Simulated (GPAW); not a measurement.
# VGe3 (Pm-3n) in GPAW: equation of state with LDA

Aim: the equation of state of VGe3 with LDA.

Everything below comes from runs of GPAW 26.7.0. Logs are shortened: lines on timing, memory, paths and dates and some standing lists are left out, and cuts for length are marked. The log counts tension as positive stress, the text compression.

**1. The structure**

The structure is cubic, space group Pm-3n (No. 223). Conventional cell: a = 4.768 Å, b = 4.768 Å, c = 4.768 Å, α = 90.00°, β = 90.00°, γ = 90.00°. Ge (site symmetry -4m2) has 2 Ge at 2.38 Å and 4 V at 2.67 Å as nearest neighbours. Around V (site symmetry m-3) lie 12 Ge at 2.67 Å.

**2. Equation of state, LDA, collinear spin, ferromagnetic start**

Input file run.py:

```python
from ase import Atoms
from ase.eos import EquationOfState
from ase.io import Trajectory
from ase.units import GPa
from gpaw import GPAW, PW

atoms = Atoms(['Ge', 'Ge', 'Ge', 'Ge', 'Ge', 'Ge', 'V', 'V'],
              cell=[[4.768, 0.0, 0.0],
                    [0.0, 4.768, 0.0],
                    [0.0, 0.0, 4.768]],
              scaled_positions=[[0.0, 0.5, 0.25],
                                [0.0, 0.5, 0.75],
                                [0.5, 0.25, 0.0],
                                [0.75, 0.0, 0.5],
                                [0.5, 0.75, 0.0],
                                [0.25, 0.0, 0.5],
                                [0.5, 0.5, 0.5],
                                [0.0, 0.0, 0.0]],
              pbc=True)
atoms.set_initial_magnetic_moments([0.0, 0.0, 0.0, 0.0, 0.0, 0.0, 2.0, 2.0])

traj = Trajectory('eos.traj', 'w')
volumes, energies = [], []
for x in [0.94, 0.96, 0.98, 1.0, 1.02, 1.04, 1.06]:
    a = atoms.copy()
    a.set_cell(atoms.cell * x**(1 / 3), scale_atoms=True)
    calc = GPAW(mode=PW(600),
                xc='LDA',
                kpts={'size': (5, 5, 5), 'gamma': True},
                occupations={'name': 'fermi-dirac', 'width': 0.05},
                nbands=47,
                convergence={'density': 1e-05, 'energy': 1e-05},
                maxiter=150,
                txt=f'eos-{x:.2f}.txt')
    a.calc = calc
    energies.append(a.get_potential_energy(force_consistent=True))
    volumes.append(a.get_volume())
    p = -a.get_stress()[:3].mean() / GPa
    calc.write(f'eos-{x:.2f}.gpw')
    traj.write(a)
    print(f'{x:.2f} {volumes[-1]:10.4f} A^3 {energies[-1]:14.6f} eV {p:9.3f} GPa', flush=True)

v0, e0, B = EquationOfState(volumes, energies, eos='birchmurnaghan').fit()
print(f'V0 = {v0:.4f} A^3, E0 = {e0:.6f} eV, B0 = {B / GPa:.2f} GPa')
```

Potentials or basis: the program's PAW data sets (release 1.2.1) made for this functional, pw.

The run is started by

```bash
> OMP_NUM_THREADS=1 python run.py
```

What it wrote:

```text
__  _  _
 | _ |_)|_||  |
 |__||  | ||/\| - 26.7.0

Input parameters:
  mode=PW(ecut=600.0),
  convergence={'density': 1e-05, 'energy': 1e-05},
  kpts=MonkhorstPack(size=(5, 5, 5), gamma=True),
  maxiter=150,
  nbands=47,
  occupations=Occupations(name='fermi-dirac', width=0.05),
  xc=XC(name='LDA')

Diagonalizing LCAO Hamiltonian
Converting LCAO to pw mode
    .----------.
   /|          |
  / |          |
 * Ge          |
 |  |          |
 |  |   V      |
 | GGe---Ge----.
 | /     Ge   /
 |/    Ge    /
 V----------*

Atoms  # Å, Bohr magnetons
|   | symbol |        x |        y |        z |    initial magnetic moments |
|---|--------|----------|----------|----------|-----------------------------|
| 0 |     Ge | 0.000000 | 2.335333 | 1.167667 | ( 0.0000,  0.0000,  0.0000) |
| 1 |     Ge | 0.000000 | 2.335333 | 3.503000 | ( 0.0000,  0.0000,  0.0000) |
| 2 |     Ge | 2.335333 | 1.167667 | 0.000000 | ( 0.0000,  0.0000,  0.0000) |
| 3 |     Ge | 3.503000 | 0.000000 | 2.335333 | ( 0.0000,  0.0000,  0.0000) |
| 4 |     Ge | 2.335333 | 3.503000 | 0.000000 | ( 0.0000,  0.0000,  0.0000) |
| 5 |     Ge | 1.167667 | 0.000000 | 2.335333 | ( 0.0000,  0.0000,  0.0000) |
| 6 |      V | 2.335333 | 2.335333 | 2.335333 | ( 0.0000,  0.0000,  2.0000) |
| 7 |      V | 0.000000 | 0.000000 | 0.000000 | ( 0.0000,  0.0000,  2.0000) |

Unit cell  # Å
| periodic |        x |        y |        z |  lengths |    angles |
|----------|----------|----------|----------|----------|-----------|
|      yes | 4.670667 | 0.000000 | 0.000000 | 4.670667 | 90.000000 |
|      yes | 0.000000 | 4.670667 | 0.000000 | 4.670667 | 90.000000 |
|      yes | 0.000000 | 0.000000 | 4.670667 | 4.670667 | 90.000000 |

Number of symmetries: 24
Symmetry operations  # r_c * U_cc + t_c -> r_c
|    | kind |            matrix            |
|----|------|------------------------------|
|  0 |  E   |  1, 0, 0,  0, 1, 0,  0, 0, 1 |
|  1 |  σ   |  1, 0, 0,  0, 1, 0,  0, 0,-1 |
|  2 |  σ   |  1, 0, 0,  0,-1, 0,  0, 0, 1 |
|  3 |  C2  |  1, 0, 0,  0,-1, 0,  0, 0,-1 |
|  4 |  C3  |  0, 1, 0,  0, 0, 1,  1, 0, 0 |
|  5 |  S6  |  0, 1, 0,  0, 0, 1, -1, 0, 0 |
|  6 |  S6  |  0, 1, 0,  0, 0,-1,  1, 0, 0 |
|  7 |  C3  |  0, 1, 0,  0, 0,-1, -1, 0, 0 |
|  8 |  C3  |  0, 0, 1,  1, 0, 0,  0, 1, 0 |
|  9 |  S6  |  0, 0, 1,  1, 0, 0,  0,-1, 0 |
| 10 |  S6  |  0, 0, 1, -1, 0, 0,  0, 1, 0 |
| 11 |  C3  |  0, 0, 1, -1, 0, 0,  0,-1, 0 |
| 12 |  S6  |  0, 0,-1,  1, 0, 0,  0, 1, 0 |
| 13 |  C3  |  0, 0,-1,  1, 0, 0,  0,-1, 0 |
| 14 |  C3  |  0, 0,-1, -1, 0, 0,  0, 1, 0 |
| 15 |  S6  |  0, 0,-1, -1, 0, 0,  0,-1, 0 |
| 16 |  S6  |  0,-1, 0,  0, 0, 1,  1, 0, 0 |
| 17 |  C3  |  0,-1, 0,  0, 0, 1, -1, 0, 0 |
| 18 |  C3  |  0,-1, 0,  0, 0,-1,  1, 0, 0 |
| 19 |  S6  |  0,-1, 0,  0, 0,-1, -1, 0, 0 |
| 20 |  σ   | -1, 0, 0,  0, 1, 0,  0, 0, 1 |
| 21 |  C2  | -1, 0, 0,  0, 1, 0,  0, 0,-1 |
| 22 |  C2  | -1, 0, 0,  0,-1, 0,  0, 0, 1 |
| 23 |  i   | -1, 0, 0,  0,-1, 0,  0, 0,-1 |

BZ-sampling:
  Number of BZ points: 125
  Number of IBZ points: 11

  Monkhorst-Pack size: [5, 5, 5]
  Monkhorst-Pack shift: [0, 0, 0]

K-points  # in reciprocal-cell coordinates
|     |                                coordinates |     weight |
|-----|--------------------------------------------|------------|
|   0 | (  0.00000000,   0.00000000,   0.00000000) | 0.00800000 |
|   1 | (  0.20000000,   0.00000000,   0.00000000) | 0.04800000 |
|   2 | (  0.20000000,   0.20000000,   0.00000000) | 0.09600000 |
|   3 | (  0.20000000,   0.20000000,   0.20000000) | 0.06400000 |
|   4 | (  0.40000000,   0.00000000,   0.00000000) | 0.04800000 |
|   5 | (  0.40000000,   0.00000000,   0.20000000) | 0.09600000 |
|   6 | (  0.40000000,   0.20000000,   0.00000000) | 0.09600000 |
|   7 | (  0.40000000,   0.20000000,   0.20000000) | 0.19200000 |
|   8 | (  0.40000000,   0.40000000,   0.00000000) | 0.09600000 |
|   9 | (  0.40000000,   0.40000000,   0.20000000) | 0.19200000 |
| ... |                                            |            |
|  10 | (  0.40000000,   0.40000000,   0.40000000) | 0.06400000 |

Plane wave coefficients: 3430
Cutoff: 600.0 eV

Spin-components: 2 (collinear spins)
Bands:           47
Projectors:      42
Spin-degeneracy: 1
Datatype:        complex128

Parallelization:
  kpt:    1
  domain: 1
  band:   1

Density:
  Valence electrons: 50.0
  Components: 2
  Grid points: [27 27 27]
  Charge: 0.0  # |e|

Potential:
  Grid points: [27 27 27]

species:
  Ge:
    name:    Germanium
    Z:       32.0
    valence: 4
    core:    28
    charge:  0.0  # [|e|]
    compensation charges:
      type: gauss
      rc: 0.32  # [Å]
      lmax: 2
    cutoffs:
      filter: 1.77  # [Å]
      core: 3.42  # [Å]
    projectors
    | kind |    occ | energy [eV] | rcut [Å] |
    |------|--------|-------------|----------|
    |   4s |  2.000 |     -11.940 |    1.005 |
    |   4p |  2.000 |      -4.047 |    1.005 |
    |    s |        |      15.272 |    1.005 |
    |    p |        |      23.164 |    1.005 |
    |    d |        |       0.000 |    1.005 |

    Using partial waves for Ge as LCAO basis

  V:
    name:    Vanadium
    Z:       23.0
    valence: 13
    core:    10
    charge:  0.0  # [|e|]
    compensation charges:
      type: gauss
      rc: 0.37  # [Å]
      lmax: 2
    cutoffs:
      filter: 2.14  # [Å]
      core: 0.96  # [Å]
    projectors
    | kind |    occ | energy [eV] | rcut [Å] |
    |------|--------|-------------|----------|
    |   3s |  2.000 |     -69.819 |    1.254 |
    |   4s |  2.000 |      -4.846 |    1.254 |
    |   3p |  6.000 |     -43.961 |    1.281 |
    |   4p |  0.000 |      -1.526 |    1.281 |
    |   3d |  3.000 |      -5.381 |    1.169 |
    |    d |        |      21.830 |    1.169 |

    Using partial waves for V as LCAO basis

Reference energy: -393642.109955  # eV

eigensolver:
  PPCG
  Converge bands: occupied
  niter=2

density mixing:
  MSR1-Mixer
  Pratt-step length: 0.05
  Maximum mixing coefficient: 0.75
  Old densities: 10
  SVD Regularization: 0.005
  Good broyden scale: 1.0
  Trust region scale: 1.0
  Backstep threshold: 4.0
  History deletion threshold: 6.0
  Fourier metric: weight=20.0, sigma=0.015

occupation numbers:
  Fermi-Dirac:
    width: 0.0500  # eV

poisson solver:
  ecut: 4800.0  # eV

xc functional:
  name: None

convergence criteria:
- Maximum integral of absolute [dens]ity change: 1e-05 electrons / valence electron
- Maximum [total energy] change in last 3 cyles: 1e-05 eV / valence electron
- Maximum integral of absolute [eigenst]ate change: 4e-08 eV^2 / valence electron
maximum number of iterations: 150

SCF iterations
|iter     | |      energy | eigst |  dens |  magmom |
|---------|-|-------------|-------|-------|---------|
|iter:   1| |  -47.892858 | +0.47 |       |  +4.0093|
|iter:   2| |  -47.603667 | -1.45 | -0.91 |  +3.9267|
|iter:   3| |  -47.279238 | -2.49 | -1.01 |  +3.6395|
|iter:   4| |  -47.110959 | -2.70 | -1.16 |  +3.1520|
|iter:   5| |  -47.126832 | -2.83 | -1.45 |  +2.5995|
|iter:   6| |  -47.155783 | -3.30 | -1.85 |  +2.1738|
|iter:   7| |  -47.202041 | -3.27 | -2.01 |  +2.1400|
|iter:   8| |  -48.216592 | -2.03 | -1.77 |  +2.1840|
|iter:   9| |  -52.249980 | -1.08 | -1.20 |  +2.2368|
|iter:  10| |  -47.572160 | -1.29 | -0.87 |  +2.3429|
|iter:  11| |  -47.152123 | -2.39 | -1.36 |  +2.5933|
|iter:  12| |  -47.146886 | -3.21 | -1.66 |  +2.2736|
|iter:  13| |  -47.155985 | -3.66 | -2.08 |  +1.9749|
|iter:  14| |  -47.157656 | -4.75 | -2.27 |  +1.8782|
|iter:  15| |  -47.157988 | -4.32 | -2.44 |  +1.7314|
|iter:  16| |  -47.157910c| -5.68 | -3.14 |  +1.7022|
|iter:  17| |  -47.157812c| -6.07 | -3.39 |  +1.6797|
|iter:  18| |  -47.157813c| -7.46c| -3.94 |  +1.6787|
|iter:  19| |  -47.157805c| -8.14c| -4.38 |  +1.6770|
|iter:  20| |  -47.157807c| -8.38c| -4.46 |  +1.6769|
|iter:  21| |  -47.157811c| -8.50c| -4.77 |  +1.6776|
|iter:  22| |  -47.157813c| -8.77c| -5.12c|  +1.6780|

Converged in 22 steps
Energy contributions relative to reference atoms: (reference = -393642.109955)

Energy contributions:
  Kinetic:         190.850954
  Coulomb:        -153.624013
  Zero:              0.207180
  External:          0.000000
  Xc:              -84.564216
  Entropy:          -0.055436
  Spinorbit:         0.000000
  ----------------------------
  Free energy:     -47.185530
  Extrapolated:    -47.157813

dipole moment: (-41.816418, -41.816418, -41.816418)  # |e|*Ang

Total magnetic moment: (0.000000, 0.000000, 1.678006)

Local magnetic moments
|        x |        y |         z |
|----------|----------|-----------|
| 0.000000 | 0.000000 | -0.001730 |  # Ge   0
| 0.000000 | 0.000000 | -0.001730 |  # Ge   1
| 0.000000 | 0.000000 | -0.001730 |  # Ge   2
| 0.000000 | 0.000000 | -0.001730 |  # Ge   3
| 0.000000 | 0.000000 | -0.001730 |  # Ge   4
| 0.000000 | 0.000000 | -0.001730 |  # Ge   5
| 0.000000 | 0.000000 |  0.699980 |  # V    6
| 0.000000 | 0.000000 |  0.699982 |  # V    7

Fermi level: 12.403
Eigenvalues  # (at kpt = [0.000, 0.000, 0.000])
| band index |      eig [eV] | occ [0-1] |      eig [eV] | occ [0-1] |
|------------|---------------|-----------|---------------|-----------|
|          0 |       -51.006 |     1.000 |       -50.341 |     1.000 |
|        ... |               |           |               |           |
|         18 |         9.049 |     1.000 |         9.332 |     1.000 |
|         19 |         9.049 |     1.000 |         9.332 |     1.000 |
|         20 |         9.993 |     1.000 |        10.016 |     1.000 |
|         21 |         9.993 |     1.000 |        10.016 |     1.000 |
|         22 |         9.993 |     1.000 |        10.016 |     1.000 |
|         23 |        11.672 |     1.000 |        12.183 |     0.988 |
[... 8 lines left out ...]
|         32 |        14.285 |     0.000 |        14.705 |     0.000 |
|         33 |        17.131 |     0.000 |        17.613 |     0.000 |
|        ... |               |           |               |           |
|         46 |        24.293 |     0.000 |        24.405 |     0.000 |

No gap
No difference between direct/indirect transitions

Stress tensor  # eV/Ang^3
|         x |         y |         z |
|-----------|-----------|-----------|
| -0.197969 |  0.000000 |  0.000000 |
|  0.000000 | -0.197969 |  0.000000 |
|  0.000000 |  0.000000 | -0.197969 |

# Writing to eos-0.94.gpw (mode='')
```

Wall time 12 min (1 thread of Arm Neoverse V2, shared host); peak memory 0.45 GiB.

Results:

```
Equilibrium volume : 15.21 Å³/atom (rough: see the caveat)
Bulk modulus       : 118 GPa (rough)
```

Energy against volume, from the lowest point:
| volume (Å³/atom) | energy (meV/atom) |
| --- | --- |
| 12.736 | 187.92 |
| 13.007 | 138.59 |
| 13.278 | 97.48 |
| 13.549 | 63.76 |
| 13.820 | 36.70 |
| 14.091 | 15.64 |
| 14.362 | 0.00 |

Caveat: the minimum lies near or beyond the end of the volumes run.
